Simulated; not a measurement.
# Al2CdS4: a jump into a vacancy on the S sites

Aim: for Al2CdS4, estimate the barrier for vacancy migration on the S sites.

Computed with an electronic-structure code (DFT PBE, scalar-relativistic, plane waves, PAW, unless a step's input says otherwise).

4 further runs of the same task are left out: 4 set aside as unsound or not needed.

## Step 1: The starting structure

The structure is triclinic, space group P1 (No. 1). Conventional cell: a = 6.501 Å, b = 7.969 Å, c = 10.285 Å, α = 112.79°, β = 94.60°, γ = 90.00°. Al (site symmetry 1) is surrounded by 3 S at 2.27 Å. Around Al (site symmetry 1) lie 4 S at 2.27 Å. Around Al (site symmetry 1) lie 3 S at 2.28 Å. Around Al (site symmetry 1) lie 4 S at 2.28 Å. Around Cd (site symmetry 1) lie 3 S at 2.57 Å. Cd (site symmetry 1) has 4 S at 2.57 Å as nearest neighbours. Only part of the 20 independent sites is listed.

The input asks for a charge of +2 e on the cell.

As a file:

```cif
data_structure
_symmetry_space_group_name_H-M 'P 1'
_symmetry_Int_Tables_number 1
_cell_length_a 6.5012
_cell_length_b 7.9692
_cell_length_c 10.2846
_cell_angle_alpha 112.795
_cell_angle_beta 94.603
_cell_angle_gamma 90.000
_cell_volume 489.36
loop_
_atom_site_label
_atom_site_type_symbol
_atom_site_fract_x
_atom_site_fract_y
_atom_site_fract_z
_atom_site_occupancy
Al1 Al 0.16667 0.41667 0.33333 1
Al2 Al 0.83333 0.08333 0.66667 1
Al3 Al 0.50000 0.75000 0.00000 1
Al4 Al 0.00000 0.00000 0.00000 1
Al5 Al 0.66667 0.66667 0.33333 1
Al6 Al 0.33333 0.33333 0.66667 1
Cd1 Cd 0.66667 0.16667 0.33333 1
Cd2 Cd 0.33333 0.83333 0.66667 1
Cd3 Cd 0.00000 0.50000 0.00000 1
S1 S 0.48283 0.39661 0.24953 1
S2 S 0.14949 0.06328 0.58286 1
S3 S 0.81616 0.72994 0.91619 1
S4 S 0.99720 0.62711 0.27045 1
S5 S 0.66387 0.29378 0.60378 1
S6 S 0.33053 0.96045 0.93711 1
S7 S 0.82698 0.18084 0.90538 1
S8 S 0.49364 0.84751 0.23871 1
S9 S 0.16031 0.51417 0.57204 1
S10 S 0.69300 0.79544 0.57465 1
S11 S 0.35966 0.46210 0.90798 1
```

It is built from the cell relaxed beforehand with the same method (23.30 Å³/atom).

## Step 2: Setting up the jump

The supercell lacks one S atom, at fractional position (0.026, 0.129, 0.241), and holds 20 atoms and a charge of +2 e on a uniform background. Atom 18 (S), 3.63 Å away, is to jump into the empty site. The cell is fixed.

## Step 3: Relaxing around the vacancy

input.yaml reads:

```yaml
crystal:
  lattice:
    - [2.8175422619, -2.8175422619, -5.1369389462]
    - [-5.6350845237, -5.6350845237, 0.0]
    - [-2.8175422619, 8.4526267856, -5.1369389462]
  atoms:
    - { symbol: Al, position: [0.1666666667, 0.4166666667, 0.3333333333] }
    - { symbol: Al, position: [0.8333333333, 0.0833333333, 0.6666666667] }
    - { symbol: Al, position: [0.5, 0.75, 1.0] }
    - { symbol: Al, position: [0.0, 0.0, 0.0] }
    - { symbol: Al, position: [0.6666666667, 0.6666666667, 0.3333333333] }
    - { symbol: Al, position: [0.3333333333, 0.3333333333, 0.6666666667] }
    - { symbol: Cd, position: [0.6666666667, 0.1666666667, 0.3333333333] }
    - { symbol: Cd, position: [0.3333333333, 0.8333333333, 0.6666666667] }
    - { symbol: Cd, position: [0.0, 0.5, 0.0] }
    - { symbol: S, position: [0.4828262396, 0.3966101747, 0.249525156] }
    - { symbol: S, position: [0.1494929063, 0.0632768414, 0.5828584894] }
    - { symbol: S, position: [0.8161595729, 0.729943508, 0.9161918227] }
    - { symbol: S, position: [0.9972006718, 0.62711193, 0.2704479326] }
    - { symbol: S, position: [0.6638673385, 0.2937785967, 0.6037812659] }
    - { symbol: S, position: [0.3305340051, 0.9604452634, 0.9371145993] }
    - { symbol: S, position: [0.8269756212, 0.1808402905, 0.9053757744] }
    - { symbol: S, position: [0.4936422879, 0.8475069572, 0.2387091077] }
    - { symbol: S, position: [0.1603089546, 0.5141736238, 0.572042441] }
    - { symbol: S, position: [0.6929974674, 0.7954376047, 0.574651137] }
    - { symbol: S, position: [0.359664134, 0.4621042714, 0.9079844703] }
total_charge: 2
basis:
  ecutwfc: 420
kpoints:
  mp_grid: { grid: [4, 4, 4] }
hamiltonian:
  xc: pbe
scf:
  occupations: { method: gaussian, width: 0.05 }
output:
  forces: true
  stress: true
  eigenvalues: true
relax:
  adjacent_minimum: "off"
  f_tol: 0.02
  max_steps: 50
```

The run is started by

```bash
> dft run input.yaml --threads 4 --pin off --max-ram 9216MiB --backend cpu --events-out ev --progress --plain --runs-dir out
```

The log of the run:

```text
Warning: output.stress: scf.convergence.dr2_threshold = 1e-7 eV (the SCF's general default) is looser than the 2e-9 eV advised for a printed stress (1e-10 eV for each atom of the cell: 20). What an SCF threshold leaves in a stress goes as its square root, and in the free energy as the threshold itself, and one threshold admits the most on a small cell: of the crystals measured, under no hybrid functional and no lock of the moments, on runs that ended without the residual-converged pass, on stresses that held no estimate of that error, the worst erred by over 100 MPa in a component at 1e-7 eV an atom and by under 5 at 1e-10. Every solve of this run answers to scf.convergence.dr2_threshold, and the tensor of one is reported: a single SCF on the reported geometry and on this run's grids (its basis.xc_grid and basis.ecutrho_ratio typed), with scf.convergence.dr2_threshold at 2e-9 eV or tighter, prints it and tightens no other solve. Else set scf.convergence.dr2_threshold to 2e-9 eV or tighter. The threshold is an SCF's pass mark: one that does not reach it within its budget of iterations ends unconverged, or closes short of it on a stop that the run arms, and scf.convergence.dr2_threshold's page says what that costs each kind of run
Warning: RAYON_NUM_THREADS=4 ignored (pool sized by the plan → 4); use --threads N
Engine: dft, x86_64-unknown-linux-gnu
Pseudopotentials: kind: paw
Pseudopotential: Al, paw, valence charge 3, recommended cutoff 420 eV (normal), Al.paw
Pseudopotential: Cd, paw, valence charge 20, recommended cutoff 420 eV (normal), Cd.paw
Pseudopotential: S, paw, valence charge 6, recommended cutoff 420 eV (normal), S.paw
Functional definition: PBE
  parameter kappa = 0.804
  parameter beta = 0.06672455060314922
  exchange = pbe_x(kappa = kappa, mu = beta*pi^2/3)
  correlation = pbe_c(beta = beta)
Crystal: 20 atoms, lattice volume = 489.358 Å³
Basis set: ecut = 420 eV, 9571 PW (Γ), exchange–correlation on 90×108×144 points (8 copies of the dense FFT grid, shifted against one another)
Bands: 91, of which v1, the nominal top of the filled ones, is band 71 counted from 1 (70 counted from 0)
Symmetry: 1 space group operations
Space group: P1 (ITA 1), of the structure as read, at distance tolerance 7.9e-5 Å
k-points: 36 of 64 (time reversal used)
Non-local potential: Al, projectors of the file, l = 0: 2, l = 1: 2, l = 2: 1
Non-local potential: Cd, projectors of the file, l = 0: 3, l = 1: 2, l = 2: 2, l = 3: 1
Non-local potential: S, projectors of the file, l = 0: 2, l = 1: 2, l = 2: 2
PAW form: soft (Blöchl's): semilocal exchange-correlation on the pseudo side does not see the compensation charge
PAW one-centre angular grid: Al, 110 points (default); XC on 64 Gauss nodes
PAW one-centre angular grid: Cd, 590 points (default); XC on 64 Gauss nodes
PAW one-centre angular grid: S, 110 points (default); XC on 64 Gauss nodes
Initial density: superposition of atomic densities (neutral atoms scaled as one to the charged cell's electrons: chi_scale 0, normalization atom), corrected by the library's trained network
Initial wavefunctions: pseudopotential atomic-orbital guess
Functional: x = pbe(κ = 0.804, μ = 0.2195149727645171), c = pbe(β = 0.06672455060314922)
SCF iter   1: F=—  HF=-37941.660943 eV  |F-HF|=—  |Δ(HF+E_count)|=         —  Δρ=3.93e-2  dr2=1.31e1  ethr=1.77e-3  ⟨swp⟩=6.6  Hψ=13918  notcnv=0  defer=343
preconditioner: auto → Resta (q_TF=auto, 2.220 Å⁻¹)  ε∞=3.9  [insulator: Δε(μ)=1.214 eV  Ē_g=10.772 eV  σ=0.050 eV  W_gap=1.00  n_scr=90 (ndim 8)  ℏωp=18.2 eV  f_vac=0.022  D(μ)=0.00/eV (n_scr^D=0)  ε∞_Penn≈3.9]
SCF iter   2: F=—  HF=-37937.619728 eV  |F-HF|=—  |Δ(HF+E_count)|=    4.04e0  Δρ=8.86e-3  dr2=1.62e0  ethr=1.77e-3  ⟨swp⟩=3.0  Hψ=6716  notcnv=0  defer=530
SCF iter   3: F=—  HF=-37937.156190 eV  |F-HF|=—  |Δ(HF+E_count)|=   4.64e-1  Δρ=4.07e-3  dr2=2.20e-1  ethr=1.14e-3  ⟨swp⟩=4.5  Hψ=4652  notcnv=0  defer=530
SCF iter   4: F=—  HF=-37937.108495 eV  |F-HF|=—  |Δ(HF+E_count)|=   4.77e-2  Δρ=1.28e-3  dr2=1.61e-2  ethr=1.55e-4  ⟨swp⟩=3.5  Hψ=5815  notcnv=0  defer=527
SCF iter   5: F=—  HF=-37937.111424 eV  |F-HF|=—  |Δ(HF+E_count)|=   2.93e-3  Δρ=4.53e-4  dr2=2.30e-3  ethr=1.13e-5  ⟨swp⟩=2.0  Hψ=4044  notcnv=0  defer=527
SCF iter   6: F=—  HF=-37937.113393 eV  |F-HF|=—  |Δ(HF+E_count)|=   1.97e-3  Δρ=1.78e-4  dr2=4.45e-4  ethr=1.62e-6  ⟨swp⟩=2.0  Hψ=4734  notcnv=0  defer=527
SCF iter   7: F=—  HF=-37937.113674 eV  |F-HF|=—  |Δ(HF+E_count)|=   2.81e-4  Δρ=7.97e-5  dr2=6.26e-5  ethr=3.13e-7  ⟨swp⟩=2.0  Hψ=4630  notcnv=0  defer=527
SCF iter   8: F=-37937.113740 eV  HF=-37937.113732 eV  |F-HF|=8.04e-6  |Δ(HF+E_count)|=   5.72e-5  Δρ=2.61e-5  dr2=7.28e-6  ethr=7.04e-9  ⟨swp⟩=14.3  Hψ=19258  notcnv=0
SCF 1 converged in 8 iterations: F = -37937.113740 eV  dr2 = 7.28e-6
relax step   1: F+E_penalty+E_count = -37937.11373968 eV  Δ(F+E_penalty+E_count) = +0.000e0 eV  max|allowed force component| = 1.528e0 eV/Å  Δτ_max = 0.0000 Å  (8 SCF iters, dr2 threshold 1.00e-5 eV, accepted)
[... from here on, the SCF cycles and remarks between the steps are left out ...]
relax step   2: F+E_penalty+E_count = -37938.06206299 eV  Δ(F+E_penalty+E_count) = -9.483e-1 eV  max|allowed force component| = 1.063e0 eV/Å  Δτ_max = 0.1947 Å  (5 SCF iters, dr2 threshold 1.00e-4 eV, accepted)
relax step   3: F+E_penalty+E_count = -37938.62916708 eV  Δ(F+E_penalty+E_count) = -5.671e-1 eV  max|allowed force component| = 4.676e-1 eV/Å  Δτ_max = 0.1948 Å  (7 SCF iters, dr2 threshold 7.06e-5 eV, accepted)
relax step   4: F+E_penalty+E_count = -37938.88309321 eV  Δ(F+E_penalty+E_count) = -2.539e-1 eV  max|allowed force component| = 1.880e-1 eV/Å  Δτ_max = 0.1995 Å  (6 SCF iters, dr2 threshold 4.23e-5 eV, accepted)
relax step   5: F+E_penalty+E_count = -37938.94547012 eV  Δ(F+E_penalty+E_count) = -6.238e-2 eV  max|allowed force component| = 1.038e-1 eV/Å  Δτ_max = 0.1287 Å  (7 SCF iters, dr2 threshold 5.71e-6 eV, accepted)
relax step   6: F+E_penalty+E_count = -37938.95614806 eV  Δ(F+E_penalty+E_count) = -1.068e-2 eV  max|allowed force component| = 3.792e-2 eV/Å  Δτ_max = 0.0541 Å  (7 SCF iters, dr2 threshold 1.74e-6 eV, accepted)
relax step   7: F+E_penalty+E_count = -37938.95608787 eV  Δ(F+E_penalty+E_count) = +6.018e-5 eV  max|allowed force component| = 1.090e-1 eV/Å  Δτ_max = 0.0389 Å  (7 SCF iters, rejected (line search))
relax step   8: F+E_penalty+E_count = -37938.95614809 eV  Δ(F+E_penalty+E_count) = -2.966e-8 eV  max|allowed force component| = 3.799e-2 eV/Å  Δτ_max = 0.0000 Å  (7 SCF iters, accepted)
relax step   9: F+E_penalty+E_count = -37938.95608668 eV  Δ(F+E_penalty+E_count) = +6.140e-5 eV  max|allowed force component| = 1.089e-1 eV/Å  Δτ_max = 0.0389 Å  (7 SCF iters, rejected (line search))
relax step  10: F+E_penalty+E_count = -37938.95831987 eV  Δ(F+E_penalty+E_count) = -2.172e-3 eV  max|allowed force component| = 1.328e-2 eV/Å  Δτ_max = 0.0190 Å  (7 SCF iters, accepted)
relax step  11: F+E_penalty+E_count = -37938.95913345 eV  Δ(F+E_penalty+E_count) = -8.136e-4 eV  max|allowed force component| = 1.479e-2 eV/Å  Δτ_max = 0.0218 Å  (7 SCF iters, accepted)
SCF converged after 7 iterations
Free energy (F): -37938.959133 eV
Harris-Foulkes:  -37938.959133 eV  (|F-HF|=6.56e-9)
Internal energy: -37938.959133 eV  (E = F + TS)
E sigma→0 (E₀):  -37938.959133 eV
Fermi energy:    4.820799 eV
--- Per-component energies (eV) ---
  E_band       = -1802.759033
  E_kinetic    = 2806.355467
  E_local      = -16484.872755  (includes V_loc(G=0)·N_el)
  E_nonlocal   = 471.626161
  E_hartree    = 7438.791924
  E_xc         = -1818.877594
  E_vxc        = -1776.478097  (∫ρ·V_xc dr)
  E_paw        = -21657.054434  (= ΣΔE_a)
  E_vpaw       = -1696.963098  (= ΣTr[D̂ρ^β])
  E_aug_tail   = 0.000046  (compensation charges beyond the density's cutoff)
  E_ewald      = -8694.927947
  E_smearing   = -0.000000  (= −TS)
  E_closure    = 0.000000  (closes the sum)
  E_deformation_potential = 21.454049  (in the stress; not in F)
  Σ components = -37938.959133   (vs F -37938.959133, Δ=0.00e0)
--- Forces (eV/Å), atoms counted from 1 ---
  atom   1  Al     0.00165383    -0.00964291     0.00952778
  atom   2  Al    -0.00544609     0.00605968    -0.00004360
  atom   3  Al    -0.00101964    -0.00130983     0.00592501
  atom   4  Al    -0.00603973    -0.00481718     0.00199984
  atom   5  Al     0.00042483    -0.00580836    -0.01124350
  atom   6  Al    -0.00053649     0.00847779    -0.00947451
  atom   7  Cd    -0.00368759     0.00132800     0.00147264
  atom   8  Cd    -0.00522929     0.00189477    -0.00228753
  atom   9  Cd    -0.00513702    -0.00631226     0.00029427
  atom  10  S     -0.00838104     0.00314756     0.00740995
  atom  11  S      0.00411427     0.00165995     0.00757893
  atom  12  S      0.00104462     0.00469181    -0.00655123
  atom  13  S      0.01478776     0.00039679     0.00405300
  atom  14  S     -0.00377015    -0.00432965     0.00605572
  atom  15  S      0.00457341    -0.00050198    -0.00586645
  atom  16  S      0.00674794     0.00044963     0.00016625
  atom  17  S     -0.00030766     0.00528764    -0.00012488
  atom  18  S      0.00083992     0.00122965    -0.00859116
  atom  19  S      0.00603274    -0.00427801     0.00552332
  atom  20  S     -0.00072233     0.00237293    -0.00584034
  max |Σ_I F_I| component: 5.77e-5 eV/Å
--- Stress (GPa, compression-positive) ---
        1.401271      -0.570341       0.439699
       -0.570355       1.112141       0.056089
        0.439714       0.056087       1.455451
  P = ⅓ Tr σ = 1.3230 GPa (13.230 kbar)
--- Band table (eV; the first three rows and the last of 36) ---
  k-point 0: bands = ["-97.5230", "-97.2413", "-97.1418", "-58.6774", "-58.5619", "-58.5469", "-58.3408", "-58.3090", "-58.2933", "-58.2382", "-58.2070", "-58.2058", "-8.7802", "-8.3577", "-8.1744", "-7.9366", "-7.8453", "-7.7975", "-7.7120", "-7.5980", "-7.5533", "-7.5038", "-7.3850", "-3.5526", "-3.5164", "-3.4975", "-3.4747", "-3.4686", "-3.3136", "-3.2682", "-3.2322", "-3.1989", "-3.1941", "-3.1744", "-3.1711", "-3.1464", "-3.1103", "-3.0824", "-1.3473", "-1.1900", "-0.9911", "-0.6175", "-0.3662", "-0.1535", "0.0521", "0.1266", "0.7118", "0.7998", "0.9094", "1.0313", "1.3828", "1.4447", "1.4629", "1.6506", "1.9363", "2.0036", "2.1009", "2.2727", "2.3592", "2.4481", "2.5003", "2.6678", "2.8345", "3.0249", "3.1355", "3.2543", "3.2636", "3.3669", "3.4322", "3.5088", "3.5696", "5.9973", "6.7893", "7.2274", "7.4011", "7.5737", "7.9118", "8.0156", "8.2073", "8.4407", "8.4903", "8.7009", "9.1749", "9.4597", "9.4986", "9.5996", "9.7817", "9.9257", "10.0693", "10.2273", "10.3738"]
[... 3 lines left out ...]
--- Relaxed structure (11 steps of the walk, 9 accepted, 0 SCFs on fresh bases) ---
  F+E_penalty+E_count = -37938.95913345 eV   max|allowed force component| = 1.479e-2 eV/Å
  atoms:
    - { symbol: Al, position: [0.21112522499656772, 0.5026907942030008, 0.37175403643816496] }
    - { symbol: Al, position: [0.8367427082998506, 0.0884160755293924, 0.6596971735861323] }
    - { symbol: Al, position: [0.49349630491492436, 0.7406156621551577, 0.9978056792384463] }
    - { symbol: Al, position: [-0.009046012656964378, -0.061915358657140714, -0.07639798808498344] }
    - { symbol: Al, position: [0.6741435109734071, 0.6662733982715252, 0.3375289701361896] }
    - { symbol: Al, position: [0.3385290042804587, 0.34004350337125366, 0.6723972129081099] }
    - { symbol: Cd, position: [0.5836535326804193, 0.15981725884810924, 0.35296684888514407] }
    - { symbol: Cd, position: [0.3505326337157243, 0.8587512554256389, 0.6741264439997794] }
    - { symbol: Cd, position: [0.013809858135446775, 0.4728810948559206, -0.0032914538633917363] }
    - { symbol: S, position: [0.48184440320120986, 0.392955411353698, 0.24969475794366636] }
    - { symbol: S, position: [0.15435511174176936, 0.06992040967481264, 0.5764074764170143] }
    - { symbol: S, position: [0.8125321179896685, 0.7016999612013861, 0.9159474226011968] }
    - { symbol: S, position: [0.9963810986349024, 0.6308092746585825, 0.2644654317650071] }
    - { symbol: S, position: [0.6712817297560176, 0.31149473543990025, 0.6105043736875291] }
    - { symbol: S, position: [0.332296723481045, 0.9647687049978497, 0.9437356793527407] }
    - { symbol: S, position: [0.8169308791100177, 0.1648449402822062, 0.8985611957937578] }
    - { symbol: S, position: [0.4863706949300106, 0.8348280991007467, 0.23670295870252744] }
    - { symbol: S, position: [0.1588273561784756, 0.5332989893650832, 0.5874404858297968] }
    - { symbol: S, position: [0.7023143914001593, 0.7981959305532242, 0.5768890152324172] }
    - { symbol: S, position: [0.36754792753688925, 0.4508389211696531, 0.9117464757307554] }
```

Wall time 4.1 min (4 threads of INTEL XEON PLATINUM 8581C at 2.30GHz (Emerald Rapids), shared host); peak memory 2.1 GiB.

The steps of the relaxation:

| step | energy from step 1 (eV/cell) | largest force component (eV/Å) |
| --- | --- | --- |
| 1 | 0.0000 | 1.5283 |
| 2 | -0.9483 | 1.0629 |
| 3 | -1.5154 | 0.4676 |
| 4 | -1.7694 | 0.1880 |
| 5 | -1.8317 | 0.1038 |
| 6 | -1.8424 | 0.0379 |
| 7 | -1.8423 | 0.1090 |
| 8 | -1.8424 | 0.0380 |
| 9 | -1.8423 | 0.1089 |
| 10 | -1.8446 | 0.0133 |
| 11 | -1.8454 | 0.0148 |

Step 1 is the start. Steps 7, 9 were tried and not accepted.

[end of part 1 of 3]
